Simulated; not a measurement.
# In3GaN4: interstitial F, part 3 of 4

What does interstitial F do to the electrons of In3GaN4 (P3m1 host)? The defect is relaxed in a supercell and its densities are compared with the perfect crystal's.

DFT PBE, scalar-relativistic, plane waves, PAW. The steps go on from the part before.

## Step 4: The neutral defect

File input.yaml:

```yaml
crystal:
  lattice:
    - [6.98576, 0.0, 0.0]
    - [-3.49288, 6.049846, 0.0]
    - [0.0, 0.0, 11.354861]
  atoms:
    - { symbol: In, position: [-0.0026232791, -0.0003014241, 0.733611224] }
    - { symbol: In, position: [0.0013158942, 0.5018194573, 0.7498446417], spin: 0.2 }
    - { symbol: In, position: [0.4955209711, -0.0041682889, 0.7495209926] }
    - { symbol: In, position: [0.4954702949, 0.5016728187, 0.7494878232] }
    - { symbol: In, position: [0.1644751008, 0.3343579015, 0.0050599454] }
    - { symbol: In, position: [0.1645202394, 0.832381693, 0.0051481953] }
    - { symbol: In, position: [0.6636212167, 0.3328873345, 0.0081241076] }
    - { symbol: In, position: [0.6625126016, 0.8323591688, 0.0049178154] }
    - { symbol: In, position: [0.1657733088, 0.3363505997, 0.4860882377] }
    - { symbol: In, position: [0.165816017, 0.8314843384, 0.486043074] }
    - { symbol: In, position: [0.6642120534, 0.3331098299, 0.4905966643] }
    - { symbol: In, position: [0.6611168353, 0.8316181344, 0.4857788673] }
    - { symbol: Ga, position: [-0.0026182285, -0.000199176, 0.2443258808] }
    - { symbol: Ga, position: [-0.0052360108, 0.4984169443, 0.2452111087] }
    - { symbol: Ga, position: [0.498479098, 0.0021746768, 0.2451215118] }
    - { symbol: Ga, position: [0.4984375593, 0.4984217849, 0.2452335266] }
    - { symbol: "N", position: [-0.0028477088, -0.0001956772, 0.0724623141] }
    - { symbol: "N", position: [-0.0085214039, 0.4967631881, 0.0758239271] }
    - { symbol: "N", position: [0.4998685063, 0.0051554621, 0.0758634315] }
    - { symbol: "N", position: [0.4997539575, 0.4968667041, 0.0757578341] }
    - { symbol: "N", position: [-0.0023214187, -0.0001708135, 0.5445109938] }
    - { symbol: "N", position: [-0.0015627973, 0.5002385922, 0.5571566189] }
    - { symbol: "N", position: [0.4971363298, -0.0011260928, 0.5566400967] }
    - { symbol: "N", position: [0.4971620428, 0.500326872, 0.5566076336] }
    - { symbol: "N", position: [0.1645126041, 0.3339177015, 0.293867123] }
    - { symbol: "N", position: [0.164233538, 0.8325394729, 0.2936649816] }
    - { symbol: "N", position: [0.6634847024, 0.3331333899, 0.2984866487] }
    - { symbol: "N", position: [0.6630876702, 0.832373484, 0.2932355923] }
    - { symbol: "N", position: [0.1562300131, 0.3173137455, 0.8079653512], spin: 0.2 }
    - { symbol: "N", position: [0.1564192589, 0.8413225675, 0.8081089435], spin: 0.2 }
    - { symbol: "N", position: [0.6639737286, 0.3330064788, 0.8154008371] }
    - { symbol: "N", position: [0.6797792834, 0.8408064378, 0.8079213573] }
    - { symbol: F, position: [0.3304012392, 0.666201185, 0.9226453776], spin: 0.2 }
magnetization:
  spin_polarized: true
basis:
  ecutwfc: 420
  fft_grid_basis: typed
kpoints:
  mp_grid: { grid: [3, 3, 1] }
hamiltonian:
  xc: pbe
  pseudopotentials: { kind: paw }
scf:
  occupations: { method: gaussian, width: 0.05 }
output:
  forces: true
  stress: false
  eigenvalues: true
  bader: true
  write_density: true
  volumetric_format: npy
  populations: true
```

Started as:

```sh
$ dft run input.yaml --threads 4 --pin off --max-ram 10240MiB --backend cpu --events-out ev --progress --plain --runs-dir out
```

Log:

```text
Warning: RAYON_NUM_THREADS=4 ignored (pool sized by the plan → 4); use --threads N
[... 11 set-up lines as earlier in the session ...]
Crystal: 33 atoms, lattice volume = 479.888 Å³
Basis set: ecut = 420 eV, 9415 PW (Γ), exchange–correlation on 96×96×160 points (8 copies of the dense FFT grid, shifted against one another)
Bands: 181, of which v1, the nominal top of the filled ones, is band 148 counted from 1 (147 counted from 0)
[... 2 set-up lines as earlier in the session ...]
Magnetic group: BNS 1.1 (UNI 1), of the structure as read, at distance tolerance 7.8e-5 Å
k-points: 5 of 9 (time reversal used)
[... 9 set-up lines as earlier in the session ...]
Initial density: superposition of atomic densities (chi_scale 0.1, normalization cell, long waves 10 % of neutral atoms (reshape's long-wave potential 1.10 eV rms, cloud 2.13 Å wide))
Starting moments: Σ|m| = 0.8 μB on 4 of 33 sites
[... 2 set-up lines as earlier in the session ...]
SCF iter   1: F=—  HF=-89294.710939 eV  |F-HF|=—  |Δ(HF+E_count)|=         —  Δρ=1.15e-1 (↑1.15e-1 ↓1.09e-1)  dr2=4.61e2  dr2_m=1.00e-1  M=0.088 μB ∫|m|=0.192 μB  β_m=0.30  ethr=3.10e-3  ⟨swp⟩=6.0  Hψ=6551  notcnv=0  defer=2
preconditioner: auto → Resta (q_TF=auto, 2.516 Å⁻¹)  ε∞=4.6  [insulator: Δε(μ)=0.313 eV  Ē_g=15.286 eV  σ=0.050 eV  W_gap=0.68  n_scr=134 (ndim 8)  ℏωp=29.1 eV  f_vac=0.000  D(μ)=11.72/eV (n_scr^D=72)  ε∞_Penn≈4.6]
spin=Collinear: Resta preconditioning applied to the charge; magnetization (m = ρ↑ − ρ↓) channel mixes plain (no charge-response kernel on spin).
SCF iter   2: F=—  HF=-89262.824038 eV  |F-HF|=—  |Δ(HF+E_count)|=    3.19e1  Δρ=4.75e-2 (↑4.35e-2 ↓4.75e-2)  dr2=2.79e1  dr2_m=4.91e-2  M=0.093 μB ∫|m|=0.173 μB  β_m=0.30  ethr=3.10e-3  ⟨swp⟩=4.4  Hψ=5073  notcnv=0  defer=264
preconditioner: auto → Kerker (q_TF=auto, 2.516 Å⁻¹)  [metal: Δε(μ)=0.016 eV  Ē_g=15.347 eV  σ=0.050 eV  W_gap=0.18  n_scr=134 (ndim 8)  ℏωp=29.0 eV  f_vac=0.000  D(μ)=15.40/eV (n_scr^D=110)]
spin=Collinear: Kerker preconditioning applied to the charge; magnetization (m = ρ↑ − ρ↓) channel mixes plain (no charge-response kernel on spin).
SCF iter   3: F=—  HF=-89257.885140 eV  |F-HF|=—  |Δ(HF+E_count)|=    4.94e0  Δρ=2.80e-2 (↑2.56e-2 ↓2.80e-2)  dr2=1.04e1  dr2_m=2.38e-2  M=0.122 μB ∫|m|=0.181 μB  β_m=0.30  ethr=3.10e-3  ⟨swp⟩=2.8  Hψ=3640  notcnv=0  defer=274
SCF iter   4: F=—  HF=-89255.907175 eV  |F-HF|=—  |Δ(HF+E_count)|=    1.98e0  Δρ=1.51e-2 (↑1.51e-2 ↓1.44e-2)  dr2=3.35e0  dr2_m=7.31e-3  M=0.269 μB ∫|m|=0.307 μB  β_m=0.30  ethr=3.10e-3  ⟨swp⟩=3.4  Hψ=4000  notcnv=0  defer=264
SCF iter   5: F=—  HF=-89255.392896 eV  |F-HF|=—  |Δ(HF+E_count)|=   5.14e-1  Δρ=5.81e-3 (↑5.81e-3 ↓5.61e-3)  dr2=6.33e-1  dr2_m=8.72e-3  M=0.145 μB ∫|m|=0.193 μB  β_m=0.30  ethr=1.14e-3  ⟨swp⟩=2.4  Hψ=3642  notcnv=0  defer=262
SCF iter   6: F=—  HF=-89255.363665 eV  |F-HF|=—  |Δ(HF+E_count)|=   2.92e-2  Δρ=3.03e-3 (↑2.91e-3 ↓3.03e-3)  dr2=2.10e-1  dr2_m=4.81e-3  M=0.145 μB ∫|m|=0.188 μB  β_m=0.30  ethr=2.15e-4  ⟨swp⟩=2.0  Hψ=2293  notcnv=0  defer=262
Mixer restart at iter 6: flushing history
spin-set hold released at iteration 6 (site moments contracting): the magnetisation degrees of freedom join the quasi-Newton model from the next iteration; the mixer history was flushed
SCF iter   7: F=—  HF=-89255.373178 eV  |F-HF|=—  |Δ(HF+E_count)|=   9.51e-3  Δρ=2.26e-3 (↑2.23e-3 ↓2.26e-3)  dr2=1.47e-1  dr2_m=2.73e-3  M=0.143 μB ∫|m|=0.181 μB  β_m=0.65  ethr=7.12e-5  ⟨swp⟩=1.0  Hψ=1548  notcnv=0  defer=262
SCF iter   8: F=—  HF=-89255.401199 eV  |F-HF|=—  |Δ(HF+E_count)|=   2.80e-2  Δρ=9.92e-4 (↑9.07e-4 ↓9.92e-4)  dr2=4.83e-2  dr2_m=1.08e-4  M=0.116 μB ∫|m|=0.145 μB  β_m=0.67  ethr=4.98e-5  ⟨swp⟩=2.0  Hψ=1756  notcnv=0  defer=262
SCF iter   9: F=—  HF=-89255.405510 eV  |F-HF|=—  |Δ(HF+E_count)|=   4.31e-3  Δρ=4.12e-4 (↑4.12e-4 ↓3.94e-4)  dr2=8.26e-3  dr2_m=8.33e-5  M=0.099 μB ∫|m|=0.123 μB  β_m=0.72  ethr=1.64e-5  ⟨swp⟩=2.0  Hψ=1978  notcnv=0  defer=262
[... 5 lines left out ...]
SCF iter  15: F=—  HF=-89255.406061 eV  |F-HF|=—  |Δ(HF+E_count)|=   3.66e-6  Δρ=2.66e-5 (↑2.66e-5 ↓2.14e-5)  dr2=9.61e-6  dr2_m=1.20e-6  M=0.039 μB ∫|m|=0.048 μB  β_m=0.80  ethr=1.21e-8  ⟨swp⟩=2.0  Hψ=3024  notcnv=0  defer=262
SCF iter  16: F=—  HF=-89255.406064 eV  |F-HF|=—  |Δ(HF+E_count)|=   2.55e-6  Δρ=1.82e-5 (↑1.37e-5 ↓1.82e-5)  dr2=2.36e-6  dr2_m=8.41e-7  M=0.034 μB ∫|m|=0.041 μB  β_m=0.89  ethr=3.26e-9  ⟨swp⟩=2.0  Hψ=2990  notcnv=0  defer=262
SCF iter  17: F=—  HF=-89255.406065 eV  |F-HF|=—  |Δ(HF+E_count)|=   1.25e-6  Δρ=1.39e-5 (↑1.39e-5 ↓1.36e-5)  dr2=1.76e-6  dr2_m=6.26e-7  M=0.029 μB ∫|m|=0.035 μB  β_m=0.94  ethr=8.00e-10  ⟨swp⟩=2.0  Hψ=3024  notcnv=0  defer=262
SCF iter  18: F=—  HF=-89255.406067 eV  |F-HF|=—  |Δ(HF+E_count)|=   1.67e-6  Δρ=1.45e-5 (↑1.45e-5 ↓9.04e-6)  dr2=2.65e-6  dr2_m=3.66e-7  M=0.023 μB ∫|m|=0.027 μB  β_m=0.96  ethr=5.96e-10  ⟨swp⟩=2.0  Hψ=3024  notcnv=0  defer=262
SCF iter  19: F=—  HF=-89255.406068 eV  |F-HF|=—  |Δ(HF+E_count)|=   1.07e-6  Δρ=1.12e-5 (↑5.94e-6 ↓1.12e-5)  dr2=9.21e-7  dr2_m=1.77e-7  M=0.015 μB ∫|m|=0.019 μB  β_m=0.98  ethr=5.96e-10  ⟨swp⟩=2.1  Hψ=3015  notcnv=0  defer=262
SCF iter  20: F=—  HF=-89255.406068 eV  |F-HF|=—  |Δ(HF+E_count)|=   5.05e-7  Δρ=7.04e-6 (↑7.04e-6 ↓6.55e-6)  dr2=1.30e-6  dr2_m=9.66e-8  M=0.012 μB ∫|m|=0.014 μB  β_m=0.99  ethr=3.12e-10  ⟨swp⟩=2.0  Hψ=3024  notcnv=0  defer=262
SCF iter  21: F=—  HF=-89255.406069 eV  |F-HF|=—  |Δ(HF+E_count)|=   3.83e-7  Δρ=5.18e-6 (↑5.18e-6 ↓3.62e-6)  dr2=4.86e-7  dr2_m=2.95e-8  M=0.006 μB ∫|m|=0.008 μB  β_m=0.92  ethr=3.12e-10  ⟨swp⟩=2.0  Hψ=3024  notcnv=0  defer=262
SCF iter  22: F=—  HF=-89255.406069 eV  |F-HF|=—  |Δ(HF+E_count)|=   1.02e-7  Δρ=2.40e-6 (↑2.40e-6 ↓2.14e-6)  dr2=2.05e-7  dr2_m=6.18e-9  M=0.003 μB ∫|m|=0.004 μB  β_m=0.90  ethr=1.65e-10  ⟨swp⟩=2.0  Hψ=2999  notcnv=0  defer=262
SCF iter  23: F=—  HF=-89255.406069 eV  |F-HF|=—  |Δ(HF+E_count)|=   2.41e-8  Δρ=1.17e-6 (↑1.17e-6 ↓1.12e-6)  dr2=6.55e-8  dr2_m=7.31e-10  M=0.001 μB ∫|m|=0.001 μB  β_m=0.81  ethr=3.39e-11  ⟨swp⟩=13.3  Hψ=9297  notcnv=0
SCF iter  24: F=-89255.406069 eV  HF=-89255.406069 eV  |F-HF|=2.25e-8  |Δ(HF+E_count)|=   1.32e-9  Δρ=6.46e-7 (↑6.46e-7 ↓6.40e-7)  dr2=2.65e-8  dr2_m=9.30e-11  M=0.000 μB ∫|m|=0.000 μB  ethr=2.22e-11  ⟨swp⟩=3.0  Hψ=4751  notcnv=0
SCF 1 converged in 24 iterations: F = -89255.406069 eV  dr2 = 2.65e-8
WARN: the starting moments were not kept: the SCF closed with an absolute magnetisation of 3.4e-4 μB, where they sum to 0.8 μB in size (4 sites). That is at most 0.1 of that sum. Measured as dr2_m measures the in/out step, that magnetisation stands 6.4e-9 eV from none, at or under the dr2_threshold of 1.0e-7 eV: it is no larger than a step whose dr2_m would equal this threshold. The system may hold no moment; this SCF shows only that its start led to no more than that. To try another start: raise the starting moments (crystal.atoms[].spin, magnetization.per_species, magnetization.initial_magnetization, or on a non-collinear deck that types none of these the spinor_matrix: blocks that start its atoms; where the total moment is fixed, keep their sum and leave initial_magnetization as it is; typed ones take the place of any that the run laid by itself, positive ones on a crystal's lanthanoids without a Hubbard term where scf.initial_density.shell_occupations: [] is typed) or, if the notice of its spin-set hold's release reads "site moments contracting" or "site moments show no strong build", lengthen the hold (scf.mixing.spin_hold: { on: { confirm: 4 } }). Each may lead to a state that holds a moment. A second SCF, from the converged charge density, with the starting moments and any scf.initial_density.shell_occupations laid on it anew, would have followed, and was not run: the deck does not ask for one (magnetization.retry_lost_moments is false, the default). To let it run, set magnetization.retry_lost_moments: true and run the deck again, where that key's refused combinations let it; where memory then withholds it, that run's warning says so.
SCF converged after 24 iterations
Magnetization: 0.0003 μB (147.5001 up, 147.4999 down)
Absolute magnetization: 0.0003 μB (∫|ρ↑−ρ↓|, with the PAW one-centre terms)
Spin contamination: 0.0000 ħ² per cell (⟨S²⟩ above its minimum at these occupations)
Per-site moments (μB) at R_I (Å): [(2.0930645349666914e-6, 0.8655868971400967), (1.1359892081124369e-6, 0.8907351499798771), (1.1222413365564573e-6, 0.8906863052706057), (1.1267739020476568e-6, 0.8904978508918298), (7.269189577483768e-7, 0.89259498132159), (7.187767556332568e-7, 0.8930021538051188), (1.4132138068874324e-6, 0.8772617067889196), (7.193350278085892e-7, 0.8930316405370167), (5.095757436023285e-7, 0.8832681035917858), (5.0718329388088e-7, 0.8832407101428627), (4.951362318581364e-7, 0.8896202909128781), (5.029977002371044e-7, 0.8838136176567117), (1.1373424389174131e-8, 0.8049886265372965), (6.495759401177175e-8, 0.7934316229836695), (7.08631132439201e-8, 0.792819516278258), (7.191078598062962e-8, 0.7938362527676848), (1.1175321194128822e-5, 0.8049886265372965), (1.9214633209722702e-5, 0.7934316229836695), (1.902701583713935e-5, 0.792819516278258), (1.9147404917987562e-5, 0.7938362527676848), (1.2637555107356264e-5, 0.8832407101428627), (1.1023050417867168e-5, 0.8904392034673991), (1.0704864596665529e-5, 0.8896202909128781), (1.074677182625924e-5, 0.8896402618550564), (5.4861373207700865e-6, 0.8639325841617209), (5.49722205481859e-6, 0.8641855960650223), (6.76702787355974e-6, 0.8612817519547904), (5.454743995660968e-6, 0.8632187781218819), (2.9442012910043267e-5, 0.8657647100790604), (2.9342857944355507e-5, 0.8655868971400967), (2.4339923064124826e-5, 0.8961079214657836), (2.9503143280434126e-5, 0.8656413203387159), (1.3374391198852888e-7, 0.9136845776546587)]
Free energy (F): -89255.406069 eV
Harris-Foulkes:  -89255.406069 eV  (|F-HF|=2.25e-8)
Internal energy: -89255.386549 eV  (E = F + TS)
E sigma→0 (E₀):  -89255.396309 eV
Entropy (-TS):   -0.019520 eV (-0.592 meV/atom)
Fermi energy:    9.052355 eV
--- Per-component energies (eV) ---
  E_band       = -149.056821
  E_kinetic    = 5661.539616
  E_local      = -24201.960223  (includes V_loc(G=0)·N_el)
  E_nonlocal   = 6952.989965
  E_hartree    = 9953.176040
  E_xc         = -3880.124362
  E_vxc        = -2724.197047  (∫ρ·V_xc dr)
  E_paw        = -60105.467330  (= ΣΔE_a)
  E_vpaw       = -5743.787940  (= ΣTr[D̂ρ^β])
  E_aug_tail   = 0.003321  (compensation charges beyond the density's cutoff)
  E_ewald      = -23635.543576
  E_smearing   = -0.019520  (= −TS)
  E_closure    = 0.000000  (closes the sum)
  Σ components = -89255.406069   (vs F -89255.406069, Δ=0.00e0)
--- Forces (eV/Å), atoms counted from 1 ---
  atom   1  In    -0.00124733     0.00665802     0.01016275
  atom   2  In    -0.00847793    -0.00372349    -0.00089396
  atom   3  In    -0.00015887     0.01455529    -0.00445567
  atom   4  In     0.00872696    -0.01304303    -0.00575564
  atom   5  In     0.00136231    -0.04595096     0.00430449
  atom   6  In    -0.03996170     0.01824038     0.00934203
  atom   7  In     0.00099518     0.00656107    -0.01089163
  atom   8  In     0.03760121     0.01696993     0.02557106
  atom   9  In    -0.00580868     0.01376557     0.01215715
  atom  10  In     0.00491452    -0.01590730    -0.00165547
  atom  11  In     0.00663687     0.00900219     0.03043661
  atom  12  In    -0.00244860    -0.00685937    -0.00426210
  atom  13  Ga    -0.00203269    -0.00542167    -0.02177995
  atom  14  Ga     0.00854813     0.00905617    -0.00400326
  atom  15  Ga    -0.00371406    -0.01989015     0.01072700
  atom  16  Ga    -0.01770345     0.00938494    -0.02361069
  atom  17  N      0.00462701    -0.00693967     0.02567771
  atom  18  N     -0.00311794     0.00450900     0.02256252
  atom  19  N      0.00535225     0.00156209     0.00337208
  atom  20  N      0.01248705     0.00185079     0.03243689
  atom  21  N     -0.01353735    -0.00734375    -0.00518102
  atom  22  N     -0.01367004    -0.00403476    -0.04520264
  atom  23  N      0.00385721     0.00681625    -0.00286326
  atom  24  N      0.00738495     0.00017572     0.00112256
  atom  25  N     -0.01730499    -0.00340433    -0.03104405
  atom  26  N      0.00554286     0.00048799    -0.00876131
  atom  27  N      0.03495318    -0.00897317    -0.01234749
  atom  28  N     -0.00583090     0.02040835     0.03444174
  atom  29  N     -0.00182403     0.00695436    -0.00546508
  atom  30  N      0.00794944    -0.01754911    -0.00978422
  atom  31  N      0.00067014     0.00095735    -0.00876907
  atom  32  N     -0.01535168    -0.00059101    -0.00132913
  atom  33  F      0.00057834     0.01171486    -0.01421399
  max |Σ_I F_I| component: 4.50e-5 eV/Å
--- Band table (eV; the first three rows and the last of 10) ---
  k-point 0 ↑: bands = ["-13.7696", "-5.7259", "-5.6457", "-5.6422", "-5.6204", "-5.6164", "-5.6111", "-5.5689", "-5.5594", "-5.5353", "-5.5002", "-5.4973", "-5.4283", "-5.3649", "-5.3643", "-5.3604", "-5.3372", "-4.5156", "-4.5152", "-4.4791", "-4.4784", "-4.4375", "-4.4367", "-4.4316", "-4.4214", "-4.3902", "-4.3885", "-4.3605", "-4.3577", "-4.3556", "-4.3481", "-4.3445", "-4.3428", "-4.2777", "-4.2100", "-4.2096", "-4.1702", "-4.1701", "-4.1447", "-4.1106", "-4.1104", "-4.0894", "-4.0851", "-4.0845", "-4.0423", "-4.0418", "-4.0381", "-4.0002", "-3.9999", "-3.9963", "-3.9749", "-3.9745", "-3.9247", "-3.9242", "-3.9242", "-3.9085", "-3.9080", "-3.8808", "-3.8806", "-3.8374", "-3.8307", "-3.8303", "-3.8132", "-3.8072", "-3.8062", "-3.7871", "-3.7869", "-3.7776", "-3.7725", "-3.7720", "-3.7671", "-3.7349", "-3.7046", "-3.6848", "-3.6836", "-3.6574", "-3.6571", "-3.5894", "-3.5882", "-3.5708", "-3.5408", "-3.5370", "-3.5367", "-3.4566", "-2.7084", "-2.7067", "-2.6964", "-2.2533", "-2.1026", "-2.0485", "-2.0476", "-2.0174", "-2.0156", "-1.9588", "-1.7232", "-1.7223", "-1.6718", "3.1309", "3.1319", "3.2486", "3.3613", "3.4385", "3.5703", "3.5721", "3.9585", "3.9613", "4.1311", "4.2155", "4.2160", "4.2884", "4.9531", "4.9556", "5.4071", "5.7074", "5.8888", "6.1646", "6.1665", "6.1677", "6.7590", "6.8758", "6.8782", "7.3283", "7.3318", "7.4877", "7.4954", "7.5036", "7.5043", "7.5232", "7.5245", "7.6024", "7.7603", "7.7612", "7.7672", "7.7893", "8.0401", "8.0423", "8.2343", "8.2358", "8.4011", "8.4304", "8.4321", "8.7155", "8.7158", "8.9036", "8.9049", "9.0658", "9.2415", "9.2506", "9.2513", "11.4819", "11.8706", "12.4056", "12.5102", "12.5149", "12.5538", "12.7216", "12.7244", "12.9545", "13.3751", "13.3804", "13.3832", "13.8161", "13.8206", "13.9682", "14.4020", "14.4066", "15.3059", "15.3110", "15.3127", "15.4655", "15.6660", "15.6688", "15.8037", "16.1901", "16.5045", "16.5109", "16.6331", "16.6946", "17.1810", "17.1861", "17.3652"]
[... 3 lines left out ...]
--- Löwdin populations: 33 sites ---
  site symbol       q [e]    m [muB]
     0     In     12.1167    -0.0000
     1     In     12.1003    -0.0000
     2     In     12.1003    -0.0000
     3     In     12.1004    -0.0000
     4     In     12.0241    -0.0000
     5     In     12.0242    -0.0000
     6     In     12.0910    -0.0000
     7     In     12.0240    -0.0000
     8     In     12.1132    -0.0000
     9     In     12.1134    -0.0000
    10     In     12.1191    -0.0000
    11     In     12.1138    -0.0000
    12     Ga     12.2800    -0.0000
    13     Ga     12.2861    -0.0000
    14     Ga     12.2858    -0.0000
    15     Ga     12.2851    -0.0000
    16      N      5.8010     0.0000
    17      N      5.8060     0.0000
    18      N      5.8062     0.0000
    19      N      5.8060     0.0000
    20      N      5.8484     0.0000
    21      N      5.8360     0.0000
    22      N      5.8363     0.0000
    23      N      5.8364     0.0000
    24      N      5.7211     0.0000
    25      N      5.7209     0.0000
    26      N      5.7233     0.0000
    27      N      5.7208     0.0000
    28      N      5.8083     0.0000
    29      N      5.8083     0.0000
    30      N      5.8194     0.0000
    31      N      5.8086     0.0000
    32      F      7.4710     0.0000
  spilling = 0.002186 (of n_electrons = 295.000000)
--- Bader charges: 33 sites ---
  site symbol  charge [e]  shift [e]    m [muB]
     0     In      1.4531     0.0032     0.0000
     1     In      1.4632     0.0011     0.0000
     2     In      1.4628     0.0011     0.0000
     3     In      1.4628     0.0011     0.0000
     4     In      1.5698     0.0006     0.0000
     5     In      1.5694     0.0005     0.0000
     6     In      1.4679     0.0020     0.0000
     7     In      1.5697     0.0005     0.0000
     8     In      1.4382     0.0014     0.0000
     9     In      1.4378     0.0014     0.0000
    10     In      1.4339     0.0013     0.0000
    11     In      1.4371     0.0014     0.0000
    12     Ga      1.4918     0.0073     0.0000
    13     Ga      1.4923     0.0079     0.0000
    14     Ga      1.4931     0.0079     0.0000
    15     Ga      1.4948     0.0079     0.0000
    16      N     -1.4336     0.0039     0.0000
    17      N     -1.4503     0.0045     0.0000
    18      N     -1.4504     0.0045     0.0000
    19      N     -1.4501     0.0045     0.0000
    20      N     -1.4456     0.0020     0.0000
    21      N     -1.4364     0.0012     0.0000
    22      N     -1.4367     0.0012     0.0000
    23      N     -1.4368     0.0012     0.0000
    24      N     -1.4581     0.0045     0.0000
    25      N     -1.4579     0.0045     0.0000
    26      N     -1.4587     0.0047     0.0000
    27      N     -1.4580     0.0045     0.0000
    28      N     -1.3788     0.0015     0.0000
    29      N     -1.3787     0.0015     0.0000
    30      N     -1.4175     0.0009     0.0000
    31      N     -1.3792     0.0015     0.0000
    32      F     -0.8110     0.0002     0.0000
  estimated error of the sums over rays = 5.5e-4 e
```

It took 3.8 min on 4 threads of Intel Xeon Platinum 8375C at 2.90GHz (Ice Lake), shared host; peak memory 2.2 GiB.

Density of the defect cell less that of the perfect one in a lattice plane of the grid's cell (edges 6.99 and 11.35 Å, at 0.666 of the third edge), which holds F.

Ten even steps from ' ' (-0.07 e/Å³) to '@' (7.59 e/Å³):
```
        **%%..              
        ##@@..              
                            
                            
                            
                            
                            
                            
                            
                            
                            
                            
                            
                            
                            
                            
                            
                            
                            
                            
```
Columns run along the first of these edges and rows up along the second, over one cell in 14 and 20 even steps from the bottom left corner. Atoms in the plane (fractional): F at (0.33, 0.92).

(Continued in part 4 of 4.)
